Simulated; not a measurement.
# SrFe2As2: single point, part 4 of 4

Aim: for SrFe2As2, 5 runs in a chain (single point).

DFT PBE, scalar-relativistic, plane waves, PAW. The steps go on from the part before.

**6. Single point**

input.yaml reads:

```yaml
crystal:
  lattice:
    - [5.53, 0.0, 0.0]
    - [0.0, 5.465, 0.0]
    - [2.765, 0.0, 6.1065]
  atoms:
    - { symbol: Sr, position: [0.0, 0.0, 0.0] }
    - { symbol: Sr, position: [0.5, 0.5, 0.0] }
    - { symbol: Fe, position: [0.0, 0.25, 0.5], spin: 2.0 }
    - { symbol: Fe, position: [0.5, 0.75, 0.5], spin: -2.0 }
    - { symbol: Fe, position: [0.5, 0.25, 0.5], spin: -2.0 }
    - { symbol: Fe, position: [0.0, 0.75, 0.5], spin: 2.0 }
    - { symbol: As, position: [0.635, 0.0, 0.73] }
    - { symbol: As, position: [0.135, 0.5, 0.73] }
    - { symbol: As, position: [0.365, 0.0, 0.27] }
    - { symbol: As, position: [0.865, 0.5, 0.27] }
magnetization:
  spin_polarized: true
scf:
  occupations: { method: gaussian, width: 0.05 }
output:
  forces: true
  stress: true
  populations: true
hamiltonian:
  xc: pbe
kpoints:
  mp_grid: { grid: [8, 8, 6] }
```

Launch:

```
$ dft run input.yaml --threads 4 --pin off --max-ram 8192MiB --backend cpu --events-out ev --progress --plain --runs-dir out
```

Output:

```text
Warning: crystal.symmetry: narrowed to the stabiliser of the k-point mesh — unitary ops 8 → 4; excluded 4 operations that carry a point of the 8×8×6 mesh (shift [0, 0, 0]) off the mesh (the run samples exactly the mesh kpoints.mp_grid names, as under crystal.symmetry.detect: false, and its converged state has the mesh's symmetry, not the crystal's; ε∞, the Born charges and the force constants of a linear response (`dielectric:` by the response, `phonons.method: dfpt`) are averaged over those of the crystal's operations that the state keeps within a tolerance, where `mesh_tensors`, `unaveraged_element` or `gamma_mean_max_change_ev_ang2` stands beside them; a row that `dielectric.field_direction` solves alone is averaged likewise, with nothing beside; a Γ-centred mesh of equal divisions is mapped onto itself by every operation and keeps the whole group, as does a half-shifted one under kpoints.further_shifts: images)
Warning: RAYON_NUM_THREADS=4 ignored (pool sized by the plan → 4); use --threads N
Engine: dft, aarch64-unknown-linux-gnu
Pseudopotentials: kind: paw
Pseudopotential: Sr, paw, valence charge 10, recommended cutoff 420 eV (normal), Sr.paw
Pseudopotential: Fe, paw, valence charge 16, recommended cutoff 420 eV (normal), Fe.paw
Pseudopotential: As, paw, valence charge 15, recommended cutoff 420 eV (normal), As.paw
Functional definition: PBE
  parameter kappa = 0.804
  parameter beta = 0.06672455060314922
  exchange = pbe_x(kappa = kappa, mu = beta*pi^2/3)
  correlation = pbe_c(beta = beta)
Crystal: 10 atoms, lattice volume = 184.547 Å³
Basis set: ecut = 420 eV, 3611 PW (Γ), exchange–correlation on 80×80×90 points (8 copies of the dense FFT grid, shifted against one another)
Bands: 92, of which v1, the nominal top of the filled ones, is band 72 counted from 1 (71 counted from 0)
Symmetry: 4 space group operations
k-points: 130 of 384
Non-local potential: Sr, projectors of the file, l = 0: 3, l = 1: 2, l = 2: 2
Non-local potential: Fe, projectors of the file, l = 0: 3, l = 1: 2, l = 2: 3, l = 3: 1
Non-local potential: As, projectors of the file, l = 0: 2, l = 1: 2, l = 2: 3, l = 3: 1
PAW form: soft (Blöchl's): semilocal exchange-correlation on the pseudo side does not see the compensation charge
PAW one-centre angular grid: Sr, 110 points (default); XC on 64 Gauss nodes
PAW one-centre angular grid: Fe, 590 points (default); XC on 64 Gauss nodes
PAW one-centre angular grid: As, 590 points (default); XC on 64 Gauss nodes
Initial density: superposition of atomic densities (chi_scale 0.1, normalization cell, long waves kept (reshape's long-wave potential 0.02 eV rms))
Starting moments: Σ|m| = 8 μB on 4 of 10 sites
Initial wavefunctions: pseudopotential atomic-orbital guess
Functional: x = pbe(κ = 0.804, μ = 0.2195149727645171), c = pbe(β = 0.06672455060314922)
SCF iter   1: F=—  HF=-44437.800953 eV  |F-HF|=—  |Δ(HF+E_count)|=         —  Δρ=3.52e-2 (↑3.52e-2 ↓3.52e-2)  dr2=4.52e0  dr2_m=1.36e0  M=0.000 μB ∫|m|=9.619 μB  β_m=0.30  ethr=3.10e-3  ⟨swp⟩=6.6  Hψ=48451  notcnv=0  defer=390
Mixer restart at iter 1: flushing history
preconditioner: auto → Kerker (q_TF=auto, 2.618 Å⁻¹)  [metal: Δε(μ)=0.005 eV  Ē_g=9.296 eV  σ=0.050 eV  W_gap=0.06  n_scr=62 (ndim 8)  ℏωp=22.5 eV  f_vac=0.000  D(μ)=6.24/eV (n_scr^D=42)]
spin=Collinear: Kerker preconditioning applied to the charge; magnetization (m = ρ↑ − ρ↓) channel mixes plain (no charge-response kernel on spin).
SCF iter   2: F=—  HF=-44438.117976 eV  |F-HF|=—  |Δ(HF+E_count)|=   3.17e-1  Δρ=2.40e-2 (↑2.40e-2 ↓2.40e-2)  dr2=2.42e0  dr2_m=5.87e-1  M=0.000 μB ∫|m|=9.499 μB  β_m=0.58  ethr=3.10e-3  ⟨swp⟩=2.0  Hψ=14643  notcnv=0  defer=1486
SCF iter   3: F=—  HF=-44440.475326 eV  |F-HF|=—  |Δ(HF+E_count)|=    2.36e0  Δρ=1.07e-2 (↑1.07e-2 ↓1.07e-2)  dr2=5.45e-1  dr2_m=7.89e-2  M=0.000 μB ∫|m|=8.942 μB  β_m=0.57  ethr=1.68e-3  ⟨swp⟩=3.0  Hψ=18470  notcnv=0  defer=1530
SCF iter   4: F=—  HF=-44440.353747 eV  |F-HF|=—  |Δ(HF+E_count)|=   1.22e-1  Δρ=7.93e-3 (↑7.93e-3 ↓7.93e-3)  dr2=7.42e-1  dr2_m=2.75e-2  M=0.000 μB ∫|m|=8.864 μB  β_m=0.79  ethr=3.79e-4  ⟨swp⟩=3.0  Hψ=18378  notcnv=0  defer=1539
SCF iter   5: F=—  HF=-44440.361456 eV  |F-HF|=—  |Δ(HF+E_count)|=   7.71e-3  Δρ=6.40e-3 (↑6.40e-3 ↓6.40e-3)  dr2=1.79e-1  dr2_m=1.86e-2  M=0.000 μB ∫|m|=8.741 μB  β_m=0.66  ethr=3.79e-4  ⟨swp⟩=4.0  Hψ=22940  notcnv=0  defer=1539
SCF iter   6: F=—  HF=-44440.363768 eV  |F-HF|=—  |Δ(HF+E_count)|=   2.31e-3  Δρ=3.56e-3 (↑3.56e-3 ↓3.56e-3)  dr2=3.78e-2  dr2_m=1.11e-2  M=0.000 μB ∫|m|=8.821 μB  β_m=0.83  ethr=1.24e-4  ⟨swp⟩=2.1  Hψ=22149  notcnv=0  defer=1526
SCF iter   7: F=—  HF=-44440.379841 eV  |F-HF|=—  |Δ(HF+E_count)|=   1.61e-2  Δρ=1.29e-3 (↑1.29e-3 ↓1.29e-3)  dr2=1.19e-2  dr2_m=4.14e-4  M=0.000 μB ∫|m|=8.993 μB  β_m=0.84  ethr=2.63e-5  ⟨swp⟩=2.0  Hψ=21874  notcnv=0  defer=1526
SCF iter   8: F=—  HF=-44440.378265 eV  |F-HF|=—  |Δ(HF+E_count)|=   1.58e-3  Δρ=5.18e-4 (↑5.18e-4 ↓5.18e-4)  dr2=1.45e-3  dr2_m=1.51e-4  M=0.000 μB ∫|m|=9.022 μB  β_m=0.89  ethr=8.26e-6  ⟨swp⟩=1.8  Hψ=12309  notcnv=0  defer=1526
SCF iter   9: F=—  HF=-44440.378037 eV  |F-HF|=—  |Δ(HF+E_count)|=   2.28e-4  Δρ=4.32e-5 (↑4.32e-5 ↓4.32e-5)  dr2=2.23e-5  dr2_m=9.38e-7  M=0.000 μB ∫|m|=9.042 μB  β_m=0.95  ethr=1.01e-6  ⟨swp⟩=2.0  Hψ=13325  notcnv=0  defer=1526
SCF iter  10: F=—  HF=-44440.378036 eV  |F-HF|=—  |Δ(HF+E_count)|=   5.48e-7  Δρ=1.92e-5 (↑1.92e-5 ↓1.92e-5)  dr2=3.91e-6  dr2_m=8.31e-8  M=0.000 μB ∫|m|=9.046 μB  β_m=0.97  ethr=1.55e-8  ⟨swp⟩=2.6  Hψ=20296  notcnv=0  defer=1526
SCF iter  11: F=—  HF=-44440.378037 eV  |F-HF|=—  |Δ(HF+E_count)|=   7.52e-7  Δρ=4.72e-6 (↑4.72e-6 ↓4.72e-6)  dr2=2.33e-7  dr2_m=1.13e-9  M=0.000 μB ∫|m|=9.046 μB  β_m=0.99  ethr=2.72e-9  ⟨swp⟩=2.0  Hψ=15493  notcnv=0  defer=1526
SCF iter  12: F=-44440.378037 eV  HF=-44440.378037 eV  |F-HF|=3.02e-9  |Δ(HF+E_count)|=   8.92e-9  Δρ=1.41e-6 (↑1.41e-6 ↓1.41e-6)  dr2=1.45e-8  dr2_m=4.82e-10  M=0.000 μB ∫|m|=9.046 μB  ethr=6.94e-11  ⟨swp⟩=10.7  Hψ=65916  notcnv=0
SCF 1 converged in 12 iterations: F = -44440.378037 eV  dr2 = 1.45e-8
SCF converged after 12 iterations
Magnetization: 0.0000 μB (72.0000 up, 72.0000 down)
Absolute magnetization: 9.0601 μB (∫|ρ↑−ρ↓|, with the PAW one-centre terms)
Spin contamination: 3.8086 ħ² per cell (⟨S²⟩ above its minimum at these occupations)
Per-site moments (μB) at R_I (Å): [(-2.3455610834737617e-5, 1.3164470286845495), (2.3455610834737617e-5, 1.3164470286845495), (1.9908077013261738, 0.9891876877791511), (-1.9908077013261738, 0.989187687779151), (-1.9908077013261738, 0.989187687779151), (1.9908077013261738, 0.9891876877791511), (-3.164269886001447e-5, 0.9891876877791511), (3.164269886012096e-5, 0.989187687779151), (-3.1642698860083423e-5, 0.9891876877791511), (3.1642698860060506e-5, 0.9891876877791511)]
Free energy (F): -44440.378037 eV
Harris-Foulkes:  -44440.378037 eV  (|F-HF|=3.02e-9)
Internal energy: -44440.375948 eV  (E = F + TS)
E sigma→0 (E₀):  -44440.376992 eV
Entropy (-TS):   -0.002089 eV (-0.209 meV/atom)
Fermi energy:    12.916987 eV
--- Per-component energies (eV) ---
  E_band       = -2081.843433
  E_kinetic    = 2315.752590
  E_local      = -21305.523730  (includes V_loc(G=0)·N_el)
  E_nonlocal   = -1394.966314
  E_hartree    = 9958.159006
  E_xc         = -1138.387795
  E_vxc        = -1253.137989  (∫ρ·V_xc dr)
  E_paw        = -18202.505474  (= ΣΔE_a)
  E_vpaw       = -360.302476  (= ΣTr[D̂ρ^β])
  E_aug_tail   = 0.003371  (compensation charges beyond the density's cutoff)
  E_ewald      = -14672.907603
  E_smearing   = -0.002089  (= −TS)
  E_closure    = -0.000000  (closes the sum)
  Σ components = -44440.378037   (vs F -44440.378037, Δ=0.00e0)
--- Forces (eV/Å), atoms counted from 1 ---
  atom   1  Sr     0.00000000     0.00000000     0.00000000
  atom   2  Sr     0.00000000     0.00000000     0.00000000
  atom   3  Fe     0.00000000    -0.00067769     0.00000000
  atom   4  Fe     0.00000000    -0.00067769     0.00000000
  atom   5  Fe     0.00000000     0.00067769     0.00000000
  atom   6  Fe     0.00000000     0.00067769     0.00000000
  atom   7  As    -0.00037460     0.00000000    -0.67609605
  atom   8  As    -0.00037460     0.00000000    -0.67609605
  atom   9  As     0.00037460     0.00000000     0.67609605
  atom  10  As     0.00037460     0.00000000     0.67609605
  max |Σ_I F_I| component: 1.11e-16 eV/Å
--- Stress (GPa, compression-positive) ---
        1.914381       0.000000      -0.003605
        0.000000       1.030123       0.000000
       -0.003606       0.000000       0.350982
  P = ⅓ Tr σ = 1.0985 GPa (10.985 kbar)
--- Band table (eV; the first three rows and the last of 260) ---
  k-point 0 ↑: bands = ["-75.0486", "-75.0398", "-72.7496", "-72.7399", "-41.2044", "-41.1456", "-41.1358", "-41.1079", "-41.0620", "-41.0522", "-38.9516", "-38.9022", "-38.8913", "-38.8428", "-38.8262", "-38.8151", "-22.4857", "-22.4815", "-22.4701", "-22.4698", "-22.4696", "-22.4671", "-22.4631", "-22.4605", "-22.4592", "-22.4590", "-22.4559", "-22.4531", "-22.4518", "-22.4513", "-22.4473", "-22.4452", "-22.4438", "-22.4437", "-22.4357", "-22.4349", "-22.4345", "-22.3968", "-4.7436", "-4.7416", "-4.5654", "-4.4759", "-4.4735", "-4.4362", "0.4212", "1.8505", "2.2164", "2.3913", "7.1260", "7.5468", "7.8046", "9.0493", "9.1122", "9.3105", "9.4622", "9.5073", "9.7700", "10.1690", "10.2896", "10.3964", "10.6350", "10.7941", "10.8612", "11.1867", "11.3592", "11.6740", "11.7085", "11.8946", "12.0495", "12.2013", "12.3861", "12.8416", "13.1867", "13.5013", "13.6311", "13.7185", "13.8630", "14.1943", "15.0413", "15.1384", "15.5147", "15.5313", "16.3500", "17.4593", "17.5741", "17.7304", "17.7922", "18.0535", "18.0864", "18.5879", "18.6059", "18.9900"]
  k-point 1 ↑: bands = ["-75.0486", "-75.0398", "-72.7496", "-72.7399", "-41.2044", "-41.1456", "-41.1358", "-41.1079", "-41.0620", "-41.0522", "-38.9516", "-38.9022", "-38.8913", "-38.8428", "-38.8262", "-38.8151", "-22.4857", "-22.4816", "-22.4710", "-22.4696", "-22.4690", "-22.4671", "-22.4628", "-22.4605", "-22.4595", "-22.4590", "-22.4558", "-22.4530", "-22.4518", "-22.4511", "-22.4472", "-22.4452", "-22.4438", "-22.4437", "-22.4356", "-22.4351", "-22.4345", "-22.3968", "-4.7441", "-4.7410", "-4.5710", "-4.4759", "-4.4735", "-4.4362", "0.5146", "1.8471", "2.0629", "2.3955", "7.3341", "7.5886", "7.7505", "9.0279", "9.0691", "9.3211", "9.4454", "9.5719", "9.7029", "10.1767", "10.3037", "10.4023", "10.6217", "10.8256", "10.8625", "11.1537", "11.3793", "11.6867", "11.6940", "11.8662", "11.9834", "12.1855", "12.3838", "12.9173", "13.1319", "13.5261", "13.6491", "13.8191", "13.8836", "14.2300", "14.6748", "15.0555", "15.1529", "15.8781", "16.6736", "17.4967", "17.5100", "17.6472", "17.8933", "18.0403", "18.0571", "18.3511", "18.5939", "18.6068"]
  k-point 2 ↑: bands = ["-75.0486", "-75.0398", "-72.7496", "-72.7399", "-41.2044", "-41.1456", "-41.1358", "-41.1079", "-41.0620", "-41.0522", "-38.9516", "-38.9022", "-38.8913", "-38.8428", "-38.8262", "-38.8151", "-22.4858", "-22.4817", "-22.4717", "-22.4697", "-22.4683", "-22.4671", "-22.4622", "-22.4605", "-22.4601", "-22.4589", "-22.4556", "-22.4529", "-22.4518", "-22.4508", "-22.4472", "-22.4453", "-22.4438", "-22.4437", "-22.4353", "-22.4353", "-22.4347", "-22.3968", "-4.7452", "-4.7400", "-4.5820", "-4.4758", "-4.4734", "-4.4361", "0.7704", "1.6979", "1.8400", "2.4045", "7.6527", "7.6780", "7.7846", "8.9848", "8.9852", "9.3278", "9.4134", "9.5564", "9.6898", "10.1936", "10.3292", "10.4122", "10.5946", "10.8800", "10.9418", "11.1090", "11.4229", "11.6752", "11.6976", "11.7345", "11.8668", "12.2530", "12.3788", "13.0433", "13.0829", "13.3139", "13.5514", "13.6895", "14.0467", "14.0562", "14.4253", "15.0567", "15.1727", "16.2039", "16.7850", "17.3623", "17.6200", "17.7998", "17.8168", "18.0251", "18.0676", "18.6825", "18.6846", "18.7689"]
  k-point 129 ↓: bands = ["-75.0442", "-75.0442", "-72.7447", "-72.7447", "-41.1563", "-41.1563", "-41.1399", "-41.1399", "-41.0571", "-41.0571", "-38.8978", "-38.8978", "-38.8974", "-38.8974", "-38.8206", "-38.8206", "-22.4997", "-22.4996", "-22.4688", "-22.4687", "-22.4654", "-22.4654", "-22.4600", "-22.4593", "-22.4567", "-22.4566", "-22.4514", "-22.4514", "-22.4469", "-22.4466", "-22.4452", "-22.4446", "-22.4360", "-22.4359", "-22.4359", "-22.4359", "-22.4241", "-22.4237", "-4.8558", "-4.8555", "-4.4893", "-4.4892", "-4.4355", "-4.4355", "1.6764", "1.6823", "1.8357", "1.8429", "7.6145", "7.6489", "8.0613", "8.0970", "9.1830", "9.2861", "9.6005", "9.7448", "9.7913", "9.8144", "9.8365", "9.9911", "10.8507", "10.8956", "11.0814", "11.2883", "11.3012", "11.7565", "11.8808", "11.9470", "12.1654", "12.3560", "12.3899", "12.4668", "13.4489", "13.7239", "13.7566", "13.8092", "13.9227", "13.9728", "14.9077", "15.1239", "15.7732", "15.9362", "16.5501", "16.6049", "16.9628", "17.0496", "17.6279", "17.7214", "18.5006", "18.5670", "18.7614", "18.8667"]
--- Löwdin populations: 10 sites ---
  site symbol       q [e]    m [muB]
     0     Sr      8.4049    -0.0000
     1     Sr      8.4049     0.0000
     2     Fe     15.5708     2.0478
     3     Fe     15.5708    -2.0478
     4     Fe     15.5708    -2.0478
     5     Fe     15.5708     2.0478
     6     As     15.8190    -0.0001
     7     As     15.8190     0.0001
     8     As     15.8190    -0.0001
     9     As     15.8190     0.0001
  spilling = 0.011326 (of n_electrons = 144.000000)
```

Run time: 85 s. Hardware: 4 threads of Arm Neoverse V2, shared host; peak memory 2.6 GiB.

Per atom:

| atom | moment in the atom's sphere (μB) | Löwdin electrons |
| --- | --- | --- |
| Sr1 | 0.00 | 8.41 |
| Sr2 | 0.00 | 8.41 |
| Fe3 | 1.99 | 15.57 |
| Fe4 | -1.99 | 15.57 |
| Fe5 | -1.99 | 15.57 |
| Fe6 | 1.99 | 15.57 |
| As7 | 0.00 | 15.82 |
| As8 | 0.00 | 15.82 |
| As9 | 0.00 | 15.82 |
| As10 | 0.00 | 15.82 |

The Löwdin counts miss 1.63 of the 144 electrons, which the atomic orbitals do not span, so they are no charges.

**7. Summary of results**

This closing draws on all 4 parts.

| step | volume (Å³/atom) | pressure (GPa) | energy above the lowest (meV/atom) | gap on the mesh (eV) | moment (μB/cell) | largest site moment (μB) | time |
| --- | --- | --- | --- | --- | --- | --- | --- |
| 2 | 18.45 | 6.5 | 89.1 | 0.00 | 0.00 | 0.00 | 3.8 min |
| 3 | 18.45 | 4.1 | 46.7 | 0.00 | 0.00 | 0.46 | 100 s |
| 4 | 18.45 | 3.4 | 18.0 | 0.00 | 0.00 | 1.16 | 99 s |
| 5 | 18.45 | 2.5 | 0.0 | 0.00 | 0.00 | 1.52 | 95 s |
| 6 | 18.45 | 1.1 | 5.4 | 0.00 | 0.00 | 1.99 | 85 s |

Other magnetic orders or occupations could lie lower; they were not searched in full.
